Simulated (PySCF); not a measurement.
# U⁶⁴⁺, U⁶⁵⁺: ionisation energy in even-tempered 16s10p7d4f3g

Each state of uranium is computed at each level; their differences give the ionisation energy. How far do the methods differ?

The numbers are computed with PySCF 2.14.0 (unrestricted determinants in a Gaussian basis, no spin-orbit coupling in the energies), except any that are marked as measured or tabulated.

## 1. Starting point

| Property | Result |
| --- | --- |
| Element | uranium (Z = 92) |
| Basis | an uncontracted even-tempered set (16 s from 19 bohr⁻², ratio 2.5; 10 p from 25 bohr⁻², ratio 2.5; 7 d from 25 bohr⁻², ratio 2.5; 4 f from 100 bohr⁻², ratio 2.7; 3 g from 150 bohr⁻², ratio 2.7) |
| Hamiltonian | the non-relativistic Hamiltonian (point nucleus) |
| State 1 | U⁶⁴⁺: [Ar] 3d10, closed-shell 1S |
| State 2 | U⁶⁵⁺: [Ar] 3d9, 2D determinant |
| Methods | UHF, LDA, PBE, PBE0, r2SCAN, r2SCAN0, B3LYP, MP2 |
| Core shells frozen in the correlated runs | outer shells: [Ne] (for U⁶⁴⁺) |

Outer shells as boxes (Hund's rule):

U64+ [Ar] 3d10
```
[Ar] core
3d [↑↓][↑↓][↑↓][↑↓][↑↓]
```

U65+ [Ar] 3d9
```
[Ar] core
3d [↑↓][↑↓][↑↓][↑↓][↑ ]
```

One driver process ran all states and methods and kept the integrals in memory. Each run is shown as a PySCF script that sums up its settings (the driver passes frozen orbitals as a list and adds second-order terms of double hybrids); the logs are those of the runs themselves. The driver starts from symmetry-adapted Hartree-Fock orbitals, holds the occupation by maximum overlap and uses a logarithmic radial grid for functionals, so a plain start would take other cycles.

The integrals over 136 functions and the set-up took 0.74 s of CPU time.

## 2. U⁶⁴⁺, method by method

**UHF**

Input file input.py:

```python
from pyscf import gto, scf, dft, mp, cc
mol = gto.M(atom="U 0 0 0", charge=64, spin=0, symmetry="D2h",
            basis=gto.etbs([(0, 16, 19, 2.5), (1, 10, 25, 2.5), (2, 7, 25, 2.5), (3, 4, 100, 2.7), (4, 3, 150, 2.7)]))
mf = scf.UHF(mol)
mf.irrep_nelec = {'Ag': (5, 5), 'B1g': (1, 1), 'B2g': (1, 1), 'B3g': (1, 1), 'B1u': (2, 2), 'B2u': (2, 2), 'B3u': (2, 2)}
mf.kernel()
```

Output:

```text
damping factor = 0
level_shift factor = 0
DIIS = <class 'pyscf.scf.diis.CDIIS'>
diis_start_cycle = 1
diis_space = 10
diis_damp = 0
SCF conv_tol = 1e-09
SCF conv_tol_grad = None
number electrons alpha = 14  beta = 14
cycle= 1 E= -22104.7167015256  delta_E= 6.18e-11  |g|= 1.05e-06  |ddm|= 2.47e-07
converged SCF energy = -22104.7167015256  <S^2> = -8.8817842e-15  2S+1 = 1
```

CPU time 10 s on a shared host, the integrals not counted.

The occupied shells:

```tsv
shell	electrons	mean orbital energy (eV)	spread (eV)	rms radius (bohr)
1s	2	-105136.5	0	0.0190
2s	2	-21611.4	0	0.0742
2p	6	-21036.0	0	0.0636
3s	2	-8176.8	0	0.178
3p	6	-7907.8	0	0.170
3d	10	-7428.6	0	0.147
```

⟨S²⟩ = 0.000, ⟨L²⟩ = 0.00.

Spin-orbit constants on these orbitals (cm⁻¹; bare nucleus, screened nucleus, mean field): 3p 2644000, 2587000, 2553000; 3d 612100, 545600, 538900.

A non-relativistic calculation at this Z misses sizeable relativistic shifts. The p, d and f levels are scalar averages; spin-orbit coupling splits them strongly at this Z.

**LDA**

Input file input.py:

```python
from pyscf import gto, scf, dft, mp, cc
mol = gto.M(atom="U 0 0 0", charge=64, spin=0, symmetry="D2h",
            basis=gto.etbs([(0, 16, 19, 2.5), (1, 10, 25, 2.5), (2, 7, 25, 2.5), (3, 4, 100, 2.7), (4, 3, 150, 2.7)]))
mf = dft.UKS(mol, xc="LDA,VWN")
mf.irrep_nelec = {'Ag': (5, 5), 'B1g': (1, 1), 'B2g': (1, 1), 'B3g': (1, 1), 'B1u': (2, 2), 'B2u': (2, 2), 'B3u': (2, 2)}
mf.kernel()
```

Output:

```text
damping factor = 0
level_shift factor = 0
DIIS = <class 'pyscf.scf.diis.CDIIS'>
diis_start_cycle = 1
diis_space = 10
diis_damp = 0
SCF conv_tol = 1e-09
SCF conv_tol_grad = None
number electrons alpha = 14  beta = 14
XC functionals = LDA,VWN
    P. A. M. Dirac.,  Math. Proc. Cambridge Philos. Soc. 26, 376 (1930)
    F. Bloch.,  Z. Phys. 57, 545 (1929)
    S. H. Vosko, L. Wilk, and M. Nusair.,  Can. J. Phys. 58, 1200 (1980)
cycle= 1 E= -22093.5338458055  delta_E= -0.0186  |g|= 0.0618  |ddm|= 0.0564
cycle= 2 E= -22093.5338549746  delta_E= -9.17e-06  |g|= 0.00733  |ddm|= 0.000873
cycle= 3 E= -22093.5338551661  delta_E= -1.91e-07  |g|= 0.000305  |ddm|= 8.78e-05
cycle= 4 E= -22093.5338551665  delta_E= -3.67e-10  |g|= 6.22e-07  |ddm|= 3.33e-06
converged SCF energy = -22093.5338551665  <S^2> = -1.0658141e-14  2S+1 = 1
```

CPU time 1.6 s on a shared host, the integrals not counted.

**PBE**

Input file input.py:

```python
from pyscf import gto, scf, dft, mp, cc
mol = gto.M(atom="U 0 0 0", charge=64, spin=0, symmetry="D2h",
            basis=gto.etbs([(0, 16, 19, 2.5), (1, 10, 25, 2.5), (2, 7, 25, 2.5), (3, 4, 100, 2.7), (4, 3, 150, 2.7)]))
mf = dft.UKS(mol, xc="PBE")
mf.irrep_nelec = {'Ag': (5, 5), 'B1g': (1, 1), 'B2g': (1, 1), 'B3g': (1, 1), 'B1u': (2, 2), 'B2u': (2, 2), 'B3u': (2, 2)}
mf.kernel()
```

Output:

```text
damping factor = 0
level_shift factor = 0
DIIS = <class 'pyscf.scf.diis.CDIIS'>
diis_start_cycle = 1
diis_space = 10
diis_damp = 0
SCF conv_tol = 1e-09
SCF conv_tol_grad = None
number electrons alpha = 14  beta = 14
XC functionals = PBE
    J. P. Perdew, K. Burke, and M. Ernzerhof.,  Phys. Rev. Lett. 77, 3865 (1996)
    J. P. Perdew, K. Burke, and M. Ernzerhof.,  Phys. Rev. Lett. 78, 1396 (1997)
    J. P. Perdew, K. Burke, and M. Ernzerhof.,  Phys. Rev. Lett. 77, 3865 (1996)
    J. P. Perdew, K. Burke, and M. Ernzerhof.,  Phys. Rev. Lett. 78, 1396 (1997)
cycle= 1 E= -22104.3131731458  delta_E= -0.0105  |g|= 0.0192  |ddm|= 0.0454
cycle= 2 E= -22104.3131746898  delta_E= -1.54e-06  |g|= 0.00243  |ddm|= 0.000484
cycle= 3 E= -22104.3131747144  delta_E= -2.46e-08  |g|= 0.000149  |ddm|= 3.45e-05
cycle= 4 E= -22104.3131747145  delta_E= -7.64e-11  |g|= 1.25e-06  |ddm|= 1.43e-06
converged SCF energy = -22104.3131747145  <S^2> = -1.0658141e-14  2S+1 = 1
```

It used 2.2 s of CPU time after the integrals (shared host).

**PBE0**

Input file input.py:

```python
from pyscf import gto, scf, dft, mp, cc
mol = gto.M(atom="U 0 0 0", charge=64, spin=0, symmetry="D2h",
            basis=gto.etbs([(0, 16, 19, 2.5), (1, 10, 25, 2.5), (2, 7, 25, 2.5), (3, 4, 100, 2.7), (4, 3, 150, 2.7)]))
mf = dft.UKS(mol, xc="PBE0")
mf.irrep_nelec = {'Ag': (5, 5), 'B1g': (1, 1), 'B2g': (1, 1), 'B3g': (1, 1), 'B1u': (2, 2), 'B2u': (2, 2), 'B3u': (2, 2)}
mf.kernel()
```

Output:

```text
damping factor = 0
level_shift factor = 0
DIIS = <class 'pyscf.scf.diis.CDIIS'>
diis_start_cycle = 1
diis_space = 10
diis_damp = 0
SCF conv_tol = 1e-09
SCF conv_tol_grad = None
number electrons alpha = 14  beta = 14
XC functionals = PBE0
    C. Adamo and V. Barone.,  J. Chem. Phys. 110, 6158 (1999)
    M. Ernzerhof and G. E. Scuseria.,  J. Chem. Phys. 110, 5029 (1999)
cycle= 1 E= -22104.8329682922  delta_E= -0.00574  |g|= 0.0144  |ddm|= 0.0329
cycle= 2 E= -22104.8329689167  delta_E= -6.24e-07  |g|= 0.00135  |ddm|= 0.000121
cycle= 3 E= -22104.832968924  delta_E= -7.32e-09  |g|= 0.000121  |ddm|= 1.95e-05
cycle= 4 E= -22104.8329689241  delta_E= -7.64e-11  |g|= 9.38e-07  |ddm|= 1.23e-06
converged SCF energy = -22104.8329689241  <S^2> = -1.5987212e-14  2S+1 = 1
```

It used 4.2 s of CPU time after the integrals (shared host).

**r2SCAN**

Input file input.py:

```python
from pyscf import gto, scf, dft, mp, cc
mol = gto.M(atom="U 0 0 0", charge=64, spin=0, symmetry="D2h",
            basis=gto.etbs([(0, 16, 19, 2.5), (1, 10, 25, 2.5), (2, 7, 25, 2.5), (3, 4, 100, 2.7), (4, 3, 150, 2.7)]))
mf = dft.UKS(mol, xc="R2SCAN")
mf.irrep_nelec = {'Ag': (5, 5), 'B1g': (1, 1), 'B2g': (1, 1), 'B3g': (1, 1), 'B1u': (2, 2), 'B2u': (2, 2), 'B3u': (2, 2)}
mf.kernel()
```

Output:

```text
damping factor = 0
level_shift factor = 0
DIIS = <class 'pyscf.scf.diis.CDIIS'>
diis_start_cycle = 1
diis_space = 10
diis_damp = 0
SCF conv_tol = 1e-09
SCF conv_tol_grad = None
number electrons alpha = 14  beta = 14
XC functionals = R2SCAN
    J. W. Furness, A. D. Kaplan, J. Ning, J. P. Perdew, and J. Sun.,  J. Phys. Chem. Lett. 11, 8208-8215 (2020)
    J. W. Furness, A. D. Kaplan, J. Ning, J. P. Perdew, and J. Sun.,  J. Phys. Chem. Lett. 11, 9248-9248 (2020)
    J. W. Furness, A. D. Kaplan, J. Ning, J. P. Perdew, and J. Sun.,  J. Phys. Chem. Lett. 11, 8208-8215 (2020)
    J. W. Furness, A. D. Kaplan, J. Ning, J. P. Perdew, and J. Sun.,  J. Phys. Chem. Lett. 11, 9248-9248 (2020)
cycle= 1 E= -22105.6912412627  delta_E= -0.00493  |g|= 0.0144  |ddm|= 0.0251
cycle= 2 E= -22105.6912418843  delta_E= -6.22e-07  |g|= 0.00152  |ddm|= 0.000173
cycle= 3 E= -22105.6912418935  delta_E= -9.28e-09  |g|= 0.000117  |ddm|= 2.03e-05
cycle= 4 E= -22105.6912418936  delta_E= -7.28e-11  |g|= 6.98e-07  |ddm|= 1.18e-06
converged SCF energy = -22105.6912418936  <S^2> = -1.4210855e-14  2S+1 = 1
```

CPU time 5.9 s on a shared host, the integrals not counted.

**r2SCAN0**

Input file input.py:

```python
from pyscf import gto, scf, dft, mp, cc
mol = gto.M(atom="U 0 0 0", charge=64, spin=0, symmetry="D2h",
            basis=gto.etbs([(0, 16, 19, 2.5), (1, 10, 25, 2.5), (2, 7, 25, 2.5), (3, 4, 100, 2.7), (4, 3, 150, 2.7)]))
mf = dft.UKS(mol, xc="HYB_MGGA_XC_R2SCAN0")
mf.irrep_nelec = {'Ag': (5, 5), 'B1g': (1, 1), 'B2g': (1, 1), 'B3g': (1, 1), 'B1u': (2, 2), 'B2u': (2, 2), 'B3u': (2, 2)}
mf.kernel()
```

Output:

```text
damping factor = 0
level_shift factor = 0
DIIS = <class 'pyscf.scf.diis.CDIIS'>
diis_start_cycle = 1
diis_space = 10
diis_damp = 0
SCF conv_tol = 1e-09
SCF conv_tol_grad = None
number electrons alpha = 14  beta = 14
XC functionals = HYB_MGGA_XC_R2SCAN0
    M. Bursch, H. Neugebauer, S. Ehlert, and S. Grimme.,  J. Chem. Phys. 156, 134105 (2022)
cycle= 1 E= -22105.8662099497  delta_E= -0.00276  |g|= 0.011  |ddm|= 0.0184
cycle= 2 E= -22105.8662102749  delta_E= -3.25e-07  |g|= 0.000881  |ddm|= 7.31e-05
cycle= 3 E= -22105.866210278  delta_E= -3.08e-09  |g|= 8.67e-05  |ddm|= 1.28e-05
cycle= 4 E= -22105.866210278  delta_E= -1.46e-11  |g|= 4.73e-07  |ddm|= 8.61e-07
converged SCF energy = -22105.866210278  <S^2> = -1.4210855e-14  2S+1 = 1
```

CPU time 7.9 s on a shared host, the integrals not counted.

**B3LYP**

Input file input.py:

```python
from pyscf import gto, scf, dft, mp, cc
mol = gto.M(atom="U 0 0 0", charge=64, spin=0, symmetry="D2h",
            basis=gto.etbs([(0, 16, 19, 2.5), (1, 10, 25, 2.5), (2, 7, 25, 2.5), (3, 4, 100, 2.7), (4, 3, 150, 2.7)]))
mf = dft.UKS(mol, xc="B3LYP")
mf.irrep_nelec = {'Ag': (5, 5), 'B1g': (1, 1), 'B2g': (1, 1), 'B3g': (1, 1), 'B1u': (2, 2), 'B2u': (2, 2), 'B3u': (2, 2)}
mf.kernel()
```

Output:

```text
damping factor = 0
level_shift factor = 0
DIIS = <class 'pyscf.scf.diis.CDIIS'>
diis_start_cycle = 1
diis_space = 10
diis_damp = 0
SCF conv_tol = 1e-09
SCF conv_tol_grad = None
number electrons alpha = 14  beta = 14
XC functionals = B3LYP
    P. J. Stephens, F. J. Devlin, C. F. Chabalowski, and M. J. Frisch.,  J. Phys. Chem. 98, 11623 (1994)
cycle= 1 E= -22105.1653830597  delta_E= -0.00755  |g|= 0.0135  |ddm|= 0.0372
cycle= 2 E= -22105.1653834033  delta_E= -3.44e-07  |g|= 0.000556  |ddm|= 0.000135
cycle= 3 E= -22105.1653834048  delta_E= -1.43e-09  |g|= 7.8e-05  |ddm|= 1e-05
cycle= 4 E= -22105.1653834048  delta_E= 1.09e-11  |g|= 1.01e-06  |ddm|= 9.2e-07
converged SCF energy = -22105.1653834048  <S^2> = -1.0658141e-14  2S+1 = 1
```

CPU time 4.2 s on a shared host, the integrals not counted.

**MP2 (outer shells)**

Input file input.py:

```python
from pyscf import gto, scf, dft, mp, cc
mol = gto.M(atom="U 0 0 0", charge=64, spin=0, symmetry="D2h",
            basis=gto.etbs([(0, 16, 19, 2.5), (1, 10, 25, 2.5), (2, 7, 25, 2.5), (3, 4, 100, 2.7), (4, 3, 150, 2.7)]))
mf = scf.UHF(mol)
mf.irrep_nelec = {'Ag': (5, 5), 'B1g': (1, 1), 'B2g': (1, 1), 'B3g': (1, 1), 'B1u': (2, 2), 'B2u': (2, 2), 'B3u': (2, 2)}
mf.kernel()
mp.UMP2(mf, frozen=5).kernel()
```

The driver printed no log here.

CPU time 3.2 s on a shared host, the integrals not counted.

With 18 electrons correlated, the MP2 correlation energy is -0.75219 hartree (-0.26013 same spin, -0.49206 opposite spin); the SCS form gives -0.67718. Largest pairs of shells: 3d-3d -0.3961, 3p-3d -0.2167, 3p-3p -0.0582, 3s-3d -0.0491, 3s-3p -0.0276.

Radial density 4πr²ρ of U⁶⁴⁺ at UHF:

```tsv
r (bohr)	density
0.000305	0.616
0.000512	1.68
0.000862	4.45
0.00145	11.3
0.00244	26.7
0.00410	55.6
0.00690	94.8
0.0116	118
0.0195	109
0.0328	132
0.0552	162
0.0929	130
0.156	125
0.263	16.8
0.442	0.114
```

(Continued in part 2 of 2.)
